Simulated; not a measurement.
# Na2C2N: from a guess to a relaxed structure, part 2 of 3

Aim: relax a trial structure of Na2C2N and see where it ends.

DFT PBE, scalar-relativistic, plane waves, PAW. The steps go on from the part before.

## 4. Rough relaxation on the coarse mesh

input.yaml

```yaml
crystal:
  lattice:
    - [-1.69567086, 2.44167465, 3.80525022]
    - [1.69567086, -2.44167465, 3.80525022]
    - [1.69567086, 2.44167465, -3.80525022]
  atoms:
    - { symbol: Na, position: [0.70064329, 0.20064329, 0.5] }
    - { symbol: Na, position: [0.29935671, 0.79935671, 0.5] }
    - { symbol: C, position: [0.70540571, 0.5, 0.20540571] }
    - { symbol: C, position: [0.29459429, 0.5, 0.79459429] }
    - { symbol: "N", position: [0.0, 0.0, 0.0] }
basis:
  ecutwfc: 420
kpoints:
  mp_grid: { grid: [6, 6, 6] }
hamiltonian:
  xc: pbe
scf:
  occupations: { method: gaussian, width: 0.1 }
  lower_state_search: "off"
output:
  forces: true
  stress: true
  eigenvalues: true
relax:
  adjacent_minimum: "off"
  f_tol: 0.04
  max_steps: 70
  cell: { stress_tol: 0.4 }
```

On the command line:

```console
> dft run input.yaml --threads 1 --pin off --max-ram 2560MiB --backend cpu --events-out ev --progress --plain --runs-dir out
```

Standard output:

```text
Warning: RAYON_NUM_THREADS=1 ignored (pool sized by the plan → 1); use --threads N
Engine: dft, aarch64-unknown-linux-gnu
Pseudopotentials: kind: paw
Pseudopotential: Na, paw, valence charge 9, recommended cutoff 420 eV (normal), Na.paw
Pseudopotential: C, paw, valence charge 4, recommended cutoff 420 eV (normal), C.paw
Pseudopotential: N, paw, valence charge 5, recommended cutoff 420 eV (normal), N.paw
Functional definition: PBE
  parameter kappa = 0.804
  parameter beta = 0.06672455060314922
  exchange = pbe_x(kappa = kappa, mu = beta*pi^2/3)
  correlation = pbe_c(beta = beta)
Crystal: 5 atoms, lattice volume = 63.019 Å³
Basis set: ecut = 420 eV, 1205 PW (Γ), exchange–correlation on 72×72×72 points (8 copies of the dense FFT grid, shifted against one another)
Bands: 21, of which v1, the nominal top of the filled ones, is band 16 counted from 1 (15 counted from 0)
Symmetry: 8 space group operations
Space group: Immm (ITA 71), of the structure as read, at distance tolerance 4.0e-5 Å
k-points: 46 of 216
Non-local potential: Na, projectors of the file, l = 0: 3, l = 1: 2, l = 2: 1
Non-local potential: C, projectors of the file, l = 0: 2, l = 1: 2, l = 2: 1
Non-local potential: N, projectors of the file, l = 0: 2, l = 1: 2, l = 2: 1
PAW form: soft (Blöchl's): semilocal exchange-correlation on the pseudo side does not see the compensation charge
PAW one-centre angular grid: Na, 110 points (default); XC on 64 Gauss nodes
PAW one-centre angular grid: C, 110 points (default); XC on 64 Gauss nodes
PAW one-centre angular grid: N, 110 points (default); XC on 64 Gauss nodes
Initial density: superposition of atomic densities (neutral atoms: chi_scale 0, normalization atom), corrected by the library's trained network
Initial wavefunctions: pseudopotential atomic-orbital guess
Functional: x = pbe(κ = 0.804, μ = 0.2195149727645171), c = pbe(β = 0.06672455060314922)
SCF iter   1: F=—  HF=-3848.791993 eV  |F-HF|=—  |Δ(HF+E_count)|=         —  Δρ=9.41e-3  dr2=3.84e-2  ethr=1.77e-3  ⟨swp⟩=5.1  Hψ=3759  notcnv=0
preconditioner: auto → Kerker (q_TF=auto, 2.424 Å⁻¹)  [metal: Δε(μ)=0.084 eV  Ē_g=16.553 eV  σ=0.100 eV  W_gap=0.40  n_scr=14 (ndim 8)  ℏωp=24.3 eV  f_vac=0.000  D(μ)=1.86/eV (n_scr^D=14)]
SCF iter   2: F=—  HF=-3848.786040 eV  |F-HF|=—  |Δ(HF+E_count)|=   5.95e-3  Δρ=4.79e-3  dr2=1.11e-2  ethr=1.24e-4  ⟨swp⟩=1.0  Hψ=1335  notcnv=0
SCF iter   3: F=—  HF=-3848.784770 eV  |F-HF|=—  |Δ(HF+E_count)|=   1.27e-3  Δρ=9.25e-4  dr2=5.85e-4  ethr=3.59e-5  ⟨swp⟩=1.8  Hψ=1012  notcnv=0
SCF iter   4: F=—  HF=-3848.784817 eV  |F-HF|=—  |Δ(HF+E_count)|=   4.69e-5  Δρ=3.84e-4  dr2=1.25e-4  ethr=1.89e-6  ⟨swp⟩=2.1  Hψ=1423  notcnv=0
SCF iter   5: F=—  HF=-3848.784831 eV  |F-HF|=—  |Δ(HF+E_count)|=   1.46e-5  Δρ=1.18e-4  dr2=1.46e-5  ethr=4.03e-7  ⟨swp⟩=3.0  Hψ=1692  notcnv=0
SCF iter   6: F=—  HF=-3848.784831 eV  |F-HF|=—  |Δ(HF+E_count)|=   1.12e-7  Δρ=4.50e-5  dr2=1.64e-6  ethr=4.72e-8  ⟨swp⟩=2.1  Hψ=1198  notcnv=0
SCF iter   7: F=—  HF=-3848.784832 eV  |F-HF|=—  |Δ(HF+E_count)|=   2.38e-7  Δρ=1.02e-5  dr2=1.09e-7  ethr=5.28e-9  ⟨swp⟩=3.0  Hψ=1636  notcnv=0
SCF iter   8: F=-3848.784832 eV  HF=-3848.784832 eV  |F-HF|=9.96e-10  |Δ(HF+E_count)|=   4.13e-8  Δρ=2.74e-6  dr2=7.00e-9  ethr=3.23e-10  ⟨swp⟩=6.8  Hψ=3246  notcnv=0
SCF 1 converged in 8 iterations: F = -3848.784832 eV  dr2 = 7.00e-9
relax step   1: F+E_penalty+E_count = -3848.78483169 eV  Δ(F+E_penalty+E_count) = +0.000e0 eV  max|allowed force component| = 2.636e0 eV/Å  Δτ_max = 0.0000 Å  P = -9.095 GPa  Ω = 63.019 Å³  (8 SCF iters, dr2 threshold 1.00e-7 eV, accepted)
Crystal: 5 atoms, lattice volume = 60.035 Å³
Basis set: ecut = 420 eV, 1171 PW (Γ), exchange–correlation on 72×72×72 points (8 copies of the dense FFT grid, shifted against one another)
Initial density: handed on by an earlier stage of this run
Initial wavefunctions: those handed on with the density
iter 1 solved again at ethr=2.43e-4 eV; its pass at ethr=3.10e-3 eV (dr2=7.52e-2 eV) is discarded
SCF iter   1: F=—  HF=-3850.178256 eV  |F-HF|=—  |Δ(HF+E_count)|=         —  Δρ=1.56e-2  dr2=7.56e-2  ethr=2.43e-4  ⟨swp⟩=1.0  Hψ=5050  notcnv=0
preconditioner: auto → Kerker (q_TF=auto, 2.444 Å⁻¹)  [metal: Δε(μ)=0.034 eV  Ē_g=17.287 eV  σ=0.100 eV  W_gap=0.19  n_scr=14 (ndim 8)  ℏωp=24.9 eV  f_vac=0.000  D(μ)=2.25/eV (n_scr^D=14)]
SCF iter   2: F=—  HF=-3850.164063 eV  |F-HF|=—  |Δ(HF+E_count)|=   1.42e-2  Δρ=8.55e-3  dr2=2.64e-2  ethr=2.43e-4  ⟨swp⟩=1.0  Hψ=966  notcnv=0
SCF iter   3: F=—  HF=-3850.156247 eV  |F-HF|=—  |Δ(HF+E_count)|=   7.82e-3  Δρ=1.05e-3  dr2=6.14e-4  ethr=8.53e-5  ⟨swp⟩=2.7  Hψ=1599  notcnv=0
SCF iter   4: F=—  HF=-3850.156308 eV  |F-HF|=—  |Δ(HF+E_count)|=   6.04e-5  Δρ=3.24e-4  dr2=8.80e-5  ethr=1.98e-6  ⟨swp⟩=2.2  Hψ=1606  notcnv=0
SCF iter   5: F=—  HF=-3850.156300 eV  |F-HF|=—  |Δ(HF+E_count)|=   7.47e-6  Δρ=1.22e-4  dr2=1.11e-5  ethr=2.84e-7  ⟨swp⟩=2.5  Hψ=1762  notcnv=0
SCF iter   6: F=-3850.156302 eV  HF=-3850.156302 eV  |F-HF|=1.72e-7  |Δ(HF+E_count)|=   1.63e-6  Δρ=3.13e-5  dr2=4.80e-7  ethr=1.61e-9  ⟨swp⟩=3.3  Hψ=4239  notcnv=0
SCF 2 converged in 6 iterations: F = -3850.156302 eV  dr2 = 4.80e-7
relax step   2: F+E_penalty+E_count = -3850.15630205 eV  Δ(F+E_penalty+E_count) = -1.371e0 eV  max|allowed force component| = 5.091e0 eV/Å  Δτ_max = 0.0862 Å  P = -9.946 GPa  Ω = 60.035 Å³  energy of the carried Pulay correction = +5.536e-3 eV  (6 SCF iters, dr2 threshold 5.00e-7 eV, accepted)
Crystal: 5 atoms, lattice volume = 57.658 Å³
Basis set: ecut = 420 eV, 1111 PW (Γ), exchange–correlation on 72×72×72 points (8 copies of the dense FFT grid, shifted against one another)
iter 1 solved again at ethr=6.29e-4 eV; its pass at ethr=3.10e-3 eV (dr2=1.95e-1 eV) is discarded
SCF iter   1: F=—  HF=-3851.737226 eV  |F-HF|=—  |Δ(HF+E_count)|=         —  Δρ=2.09e-2  dr2=1.97e-1  ethr=6.29e-4  ⟨swp⟩=1.0  Hψ=5293  notcnv=0
preconditioner: auto → Kerker (q_TF=auto, 2.460 Å⁻¹)  [metal: Δε(μ)=0.034 eV  Ē_g=17.871 eV  σ=0.100 eV  W_gap=0.19  n_scr=14 (ndim 8)  ℏωp=25.4 eV  f_vac=0.000  D(μ)=1.21/eV (n_scr^D=6)]
SCF iter   2: F=—  HF=-3851.698555 eV  |F-HF|=—  |Δ(HF+E_count)|=   3.87e-2  Δρ=1.17e-2  dr2=6.92e-2  ethr=6.29e-4  ⟨swp⟩=2.0  Hψ=1074  notcnv=0
SCF iter   3: F=—  HF=-3851.676360 eV  |F-HF|=—  |Δ(HF+E_count)|=   2.22e-2  Δρ=1.46e-3  dr2=1.15e-3  ethr=2.23e-4  ⟨swp⟩=2.0  Hψ=1518  notcnv=0
SCF iter   4: F=—  HF=-3851.676408 eV  |F-HF|=—  |Δ(HF+E_count)|=   4.79e-5  Δρ=3.83e-4  dr2=1.71e-4  ethr=3.71e-6  ⟨swp⟩=2.3  Hψ=1625  notcnv=0
SCF iter   5: F=—  HF=-3851.676381 eV  |F-HF|=—  |Δ(HF+E_count)|=   2.67e-5  Δρ=1.66e-4  dr2=1.23e-5  ethr=5.50e-7  ⟨swp⟩=2.0  Hψ=1542  notcnv=0
SCF iter   6: F=—  HF=-3851.676378 eV  |F-HF|=—  |Δ(HF+E_count)|=   2.60e-6  Δρ=5.04e-5  dr2=1.44e-6  ethr=3.98e-8  ⟨swp⟩=2.0  Hψ=1630  notcnv=0
SCF iter   7: F=-3851.676378 eV  HF=-3851.676378 eV  |F-HF|=2.17e-8  |Δ(HF+E_count)|=   7.67e-8  Δρ=1.41e-5  dr2=1.08e-7  ethr=1.61e-9  ⟨swp⟩=5.2  Hψ=3851  notcnv=0
SCF 3 converged in 7 iterations: F = -3851.676378 eV  dr2 = 1.08e-7
relax step   3: F+E_penalty+E_count = -3851.67637846 eV  Δ(F+E_penalty+E_count) = -1.520e0 eV  max|allowed force component| = 5.901e0 eV/Å  Δτ_max = 0.0779 Å  P = -8.555 GPa  Ω = 57.658 Å³  energy of the carried Pulay correction = +1.014e-2 eV  (7 SCF iters, dr2 threshold 5.00e-7 eV, accepted)
[... from here on, the SCF cycles and remarks between the steps are left out ...]
relax step   4: F+E_penalty+E_count = -3851.23304891 eV  Δ(F+E_penalty+E_count) = +4.433e-1 eV  max|allowed force component| = 1.797e1 eV/Å  Δτ_max = 0.1933 Å  P = +20.873 GPa  Ω = 55.039 Å³  energy of the carried Pulay correction = +1.543e-2 eV  (8 SCF iters, dr2 threshold 5.00e-7 eV, rejected (line search))
relax step   5: F+E_penalty+E_count = -3852.30007898 eV  Δ(F+E_penalty+E_count) = -6.237e-1 eV  max|allowed force component| = 4.509e0 eV/Å  Δτ_max = 0.0403 Å  P = -4.950 GPa  Ω = 56.423 Å³  energy of the carried Pulay correction = +1.260e-2 eV  (10 SCF iters, accepted)
relax step   6: F+E_penalty+E_count = -3852.63417822 eV  Δ(F+E_penalty+E_count) = -3.341e-1 eV  max|allowed force component| = 1.291e-1 eV/Å  Δτ_max = 0.0664 Å  P = +1.482 GPa  Ω = 55.806 Å³  energy of the carried Pulay correction = +1.386e-2 eV  (7 SCF iters, dr2 threshold 5.00e-7 eV, accepted)
relax step   7: F+E_penalty+E_count = -3852.64853903 eV  Δ(F+E_penalty+E_count) = -1.436e-2 eV  max|allowed force component| = 3.252e-1 eV/Å  Δτ_max = 0.0116 Å  P = +1.405 GPa  Ω = 56.456 Å³  energy of the carried Pulay correction = +1.254e-2 eV  (6 SCF iters, dr2 threshold 5.00e-7 eV, accepted)
relax step   8: F+E_penalty+E_count = -3852.65781645 eV  Δ(F+E_penalty+E_count) = -9.277e-3 eV  max|allowed force component| = 3.667e-2 eV/Å  Δτ_max = 0.0237 Å  P = +0.082 GPa  Ω = 57.565 Å³  energy of the carried Pulay correction = +1.032e-2 eV  (6 SCF iters, dr2 threshold 5.00e-7 eV, accepted)
relax step   9: F+E_penalty+E_count = -3852.65845963 eV  Δ(F+E_penalty+E_count) = -6.432e-4 eV  max|allowed force component| = 5.698e-2 eV/Å  Δτ_max = 0.0100 Å  P = +0.019 GPa  Ω = 57.760 Å³  energy of the carried Pulay correction = +9.938e-3 eV  (6 SCF iters, dr2 threshold 5.00e-7 eV, accepted)
relax step  10: F+E_penalty+E_count = -3852.65860324 eV  Δ(F+E_penalty+E_count) = -1.436e-4 eV  max|allowed force component| = 2.210e-3 eV/Å  Δτ_max = 0.0035 Å  P = -0.003 GPa  Ω = 57.728 Å³  energy of the carried Pulay correction = +1.000e-2 eV  (6 SCF iters, dr2 threshold 2.03e-7 eV, accepted)
Basis set: ecut = 420 eV, 1127 PW (Γ), exchange–correlation on 64×64×64 points (8 copies of the dense FFT grid, shifted against one another)
Initial wavefunctions: pseudopotential atomic-orbital guess (no wavefunctions were taken with the density)
iter 1 solved again at ethr=7.80e-8 eV; its pass at ethr=3.10e-3 eV (dr2=2.42e-5 eV) is discarded
SCF iter   1: F=—  HF=-3852.654624 eV  |F-HF|=—  |Δ(HF+E_count)|=         —  Δρ=3.26e-4  dr2=4.80e-6  ethr=7.80e-8  ⟨swp⟩=4.0  Hψ=6635  notcnv=0
SCF iter   2: F=—  HF=-3852.654787 eV  |F-HF|=—  |Δ(HF+E_count)|=   1.63e-4  Δρ=1.70e-4  dr2=1.23e-6  ethr=1.55e-8  ⟨swp⟩=2.0  Hψ=1261  notcnv=0
SCF iter   3: F=—  HF=-3852.654851 eV  |F-HF|=—  |Δ(HF+E_count)|=   6.43e-5  Δρ=1.00e-5  dr2=1.29e-8  ethr=3.98e-9  ⟨swp⟩=2.0  Hψ=1313  notcnv=0
iter 4 did not close the SCF: its close was put off for the readings that it lacked (scf_convergence_deferred on its scf_iter line)
SCF iter   4: F=-3852.654852 eV  HF=-3852.654852 eV  |F-HF|=1.14e-9  |Δ(HF+E_count)|=   6.29e-8  Δρ=1.81e-6  dr2=1.24e-9  ethr=4.15e-11  ⟨swp⟩=2.0  Hψ=1591  notcnv=0
iter 5 did not close the SCF: its close was put off for the readings that it lacked (scf_convergence_deferred on its scf_iter line)
SCF iter   5: F=-3852.654852 eV  HF=-3852.654852 eV  |F-HF|=1.36e-10  |Δ(HF+E_count)|=   1.24e-9  Δρ=5.82e-7  dr2=2.43e-10  ethr=4.00e-12  ⟨swp⟩=2.1  Hψ=1564  notcnv=0
SCF iter   6: F=-3852.654852 eV  HF=-3852.654852 eV  |F-HF|=0.00e0  |Δ(HF+E_count)|=  1.78e-10  Δρ=1.41e-7  dr2=2.64e-11  ethr=1.00e-12  ⟨swp⟩=2.0  Hψ=2969  notcnv=0
SCF 11 converged in 6 iterations: F = -3852.654852 eV  dr2 = 2.64e-11
relax step  11: F+E_penalty+E_count = -3852.65485151 eV  Δ(F+E_penalty+E_count) = +3.752e-3 eV  max|allowed force component| = 2.075e-3 eV/Å  Δτ_max = 0.0000 Å  P = -0.104 GPa  Ω = 57.728 Å³  stress off target by 2.51e-1 GPa  SCF on the basis re-selected at this cell (its energy is not comparable with the rows above)  (6 SCF iters)
basis re-selected at this cell: Δ(F+E_penalty+E_count) = +3.752e-3 eV, ΔP = -0.102 GPa vs the last step (what re-selecting the basis moved, of the pressure what is left beyond the Pulay correction that the steps carried, after the strain that the cell walked since its last selection, with what the two solves' SCF thresholds leave and, on support functions, any second-order correction that the steps lacked; it is no measure of the basis error at this ecutwfc). The dense FFT grid was sized anew with the basis: this SCF ran on 32×32×32 points, the steps before it on 36×36×36, so part of this shift can come from that change (see relax.cell in the input reference). This SCF's stress stands 2.51e-1 GPa from its target on what of the cell is left free (relax.cell.stress_tol is 4.00e-1 GPa) and its largest allowed force component is 2.07e-3 eV/Å (relax.f_tol is 4.00e-2 eV/Å): within both
SCF converged after 6 iterations
Free energy (F): -3852.654852 eV
Harris-Foulkes:  -3852.654852 eV  (|F-HF|=0.00e0)
Internal energy: -3852.646380 eV  (E = F + TS)
E sigma→0 (E₀):  -3852.650616 eV
Entropy (-TS):   -0.008471 eV (-1.694 meV/atom)
Fermi energy:    5.893296 eV
--- Per-component energies (eV) ---
  E_band       = -393.916527
  E_kinetic    = 533.746965
  E_local      = -2661.622494  (includes V_loc(G=0)·N_el)
  E_nonlocal   = 333.831627
  E_hartree    = 899.284598
  E_xc         = -230.606840
  E_vxc        = -290.699730  (∫ρ·V_xc dr)
  E_paw        = -848.777023  (= ΣΔE_a)
  E_vpaw       = -107.742095  (= ΣTr[D̂ρ^β])
  E_aug_tail   = 0.000024  (compensation charges beyond the density's cutoff)
  E_ewald      = -1878.503237
  E_smearing   = -0.008471  (= −TS)
  E_closure    = 0.000000  (closes the sum)
  Σ components = -3852.654852   (vs F -3852.654852, Δ=0.00e0)
--- Forces (eV/Å), atoms counted from 1 ---
  atom   1  Na     0.00000000     0.00000000     0.00207492
  atom   2  Na     0.00000000     0.00000000    -0.00207492
  atom   3  C      0.00000000     0.00131234     0.00000000
  atom   4  C      0.00000000    -0.00131234     0.00000000
  atom   5  N      0.00000000     0.00000000    -0.00000000
  max |Σ_I F_I| component: 2.17e-19 eV/Å
--- Stress (GPa, compression-positive) ---
       -0.026179       0.000000       0.000000
        0.000000      -0.251104       0.000000
        0.000000       0.000000      -0.036154
  P = ⅓ Tr σ = -0.1045 GPa (-1.045 kbar)
--- Band table (eV; the first three rows and the last of 46) ---
  k-point 0: bands = ["-45.6160", "-45.5657", "-17.7407", "-17.5993", "-17.4753", "-17.4451", "-17.4440", "-17.4240", "-9.0410", "-6.3297", "0.0936", "2.3928", "2.5538", "3.9986", "4.6555", "6.5152", "6.7737", "8.4079", "9.3359", "10.5504", "14.4743"]
  k-point 1: bands = ["-45.6093", "-45.5714", "-17.7147", "-17.5821", "-17.5209", "-17.4631", "-17.4428", "-17.4321", "-8.7701", "-6.5786", "0.3949", "2.2927", "2.4974", "3.2384", "4.3841", "6.2478", "6.7895", "8.6678", "9.9260", "11.4371", "15.5788"]
  k-point 2: bands = ["-45.5959", "-45.5827", "-17.7162", "-17.6691", "-17.4923", "-17.4499", "-17.4391", "-17.4388", "-8.2192", "-6.8540", "-0.2752", "1.3626", "2.5442", "3.5993", "4.3331", "6.4886", "7.0965", "8.5468", "11.1245", "11.6891", "14.5188"]
  k-point 45: bands = ["-45.6151", "-45.5664", "-17.7474", "-17.6046", "-17.5333", "-17.4426", "-17.4424", "-17.3997", "-8.7378", "-6.4349", "-0.0069", "0.7068", "2.5403", "4.2756", "5.4129", "6.5023", "6.8315", "9.6076", "10.7985", "12.9385", "13.3964"]
--- Relaxed structure (10 steps of the walk, 9 accepted, 1 SCFs on fresh bases) ---
  F+E_penalty+E_count = -3852.65485151 eV   max|allowed force component| = 2.075e-3 eV/Å   (the final SCF, on the basis selected at the relaxed cell)
  cell:  # Å, volume = 57.7278 Å³
    - [-1.7326710276443673, 2.2014686227247764, 3.783525042995726]
    - [1.7326710276443673, -2.2014686227247764, 3.783525042995726]
    - [1.7326710276443673, 2.2014686227247764, -3.783525042995726]
  atoms:
    - { symbol: Na, position: [0.7394200224035307, 0.23942002240353072, 0.49999999999999994] }
    - { symbol: Na, position: [0.2605799775964693, 0.7605799775964692, 0.5] }
    - { symbol: C, position: [0.6463129640096653, 0.4999999999999999, 0.14631296400966548] }
    - { symbol: C, position: [0.35368703599033435, 0.49999999999999994, 0.8536870359903344] }
    - { symbol: N, position: [-3.4190724177465406e-20, -3.4190724177466646e-20, -1.2152479719762708e-33] }
```

Wall time 70 s (1 thread of Arm Neoverse N1, shared host); peak memory 0.37 GiB.

The steps of the relaxation:

```
step  energy from step 1 (eV/cell)  largest force component (eV/Å)  pressure (GPa)  volume (Å³)
   1                        0.0000                          2.6356           -9.09        63.02
   2                       -1.3715                          5.0906           -9.95        60.03
   3                       -2.8915                          5.9007           -8.55        57.66
   4                       -2.4482                         17.9748           20.87        55.04
   5                       -3.5152                          4.5087           -4.95        56.42
   6                       -3.8493                          0.1291            1.48        55.81
   7                       -3.8637                          0.3252            1.41        56.46
   8                       -3.8730                          0.0367            0.08        57.57
   9                       -3.8736                          0.0570            0.02        57.76
  10                       -3.8738                          0.0022            0.00        57.73
  11                       -3.8700                          0.0021           -0.10        57.73
```

Step 1 is the start. Step 11 repeats the geometry before it on a plane-wave basis chosen anew for that cell, so its energy need not be comparable with the rows above. Step 4 was tried and not accepted.

Lengths and angles in the start's conventional setting:

|  | before | after | change |
| --- | --- | --- | --- |
| a (Å) | 3.391 | 3.465 | +2.2 % |
| b (Å) | 4.883 | 4.403 | -9.8 % |
| c (Å) | 7.611 | 7.567 | -0.6 % |
| volume (Å³/atom) | 12.60 | 11.55 | -8.4 % |
| shortest distance (Å) | 2.006 | 1.288 | -35.8 % |
| space group (0.01 Å) | Immm | Immm | same |

Forces and stress were held to the start's 8 operations: a distortion of lower symmetry was not tested.

## 5. Spin check on a coarse mesh

input.yaml

```yaml
crystal:
  lattice:
    - [-1.7326710276, 2.2014686227, 3.783525043]
    - [1.7326710276, -2.2014686227, 3.783525043]
    - [1.7326710276, 2.2014686227, -3.783525043]
  atoms:
    - { symbol: Na, position: [0.7394200224, 0.2394200224, 0.5] }
    - { symbol: Na, position: [0.2605799776, 0.7605799776, 0.5] }
    - { symbol: C, position: [0.646312964, 0.5, 0.146312964], spin: 1.0 }
    - { symbol: C, position: [0.353687036, 0.5, 0.853687036], spin: 1.0 }
    - { symbol: "N", position: [0.0, 0.0, 0.0], spin: 1.0 }
basis:
  ecutwfc: 420
kpoints:
  mp_grid: { grid: [6, 6, 6] }
hamiltonian:
  xc: pbe
scf:
  occupations: { method: gaussian, width: 0.1 }
  lower_state_search: "off"
output:
  forces: true
  stress: true
  eigenvalues: true
  populations: true
magnetization:
  spin_polarized: true
```

On the command line:

```console
> dft run input.yaml --threads 1 --pin off --max-ram 2560MiB --backend cpu --events-out ev --progress --plain --runs-dir out
```

Standard output, cut to the lines that bear on the results:

```text
[...]
SCF converged after 22 iterations
Magnetization: -0.0000 μB (15.5000 up, 15.5000 down)
Absolute magnetization: 0.0000 μB (∫|ρ↑−ρ↓|, with the PAW one-centre terms)
Spin contamination: 0.0000 ħ² per cell (⟨S²⟩ above its minimum at these occupations)
[...]
        0.000000      -0.251101       0.000000
        0.000000       0.000000      -0.036161
  P = ⅓ Tr σ = -0.1045 GPa (-1.045 kbar)
--- Band table (eV; the first three rows and the last of 92) ---
[... band rows left out ...]
[...]
--- Löwdin populations: 5 sites ---
  site symbol       q [e]    m [muB]
     0     Na      8.2528     0.0000
     1     Na      8.2528     0.0000
     2      C      4.3954    -0.0000
     3      C      4.3954    -0.0000
     4      N      5.5975    -0.0000
  spilling = 0.003421 (of n_electrons = 31.000000)
```

Run time: 29 s. Hardware: 1 thread of Arm Neoverse N1, shared host; peak memory 0.37 GiB.

Per atom:

| atom | Löwdin electrons |
| --- | --- |
| Na1 | 8.25 |
| Na2 | 8.25 |
| C3 | 4.40 |
| C4 | 4.40 |
| N5 | 5.60 |

The same cell is solved with trial moments on C and N. The largest site moment that stays is 0.00 μB and the cell's total 0.00 μB. The workflow keeps spin only above 0.25 μB on a site, so the next run goes without spin.

[end of part 2 of 3]
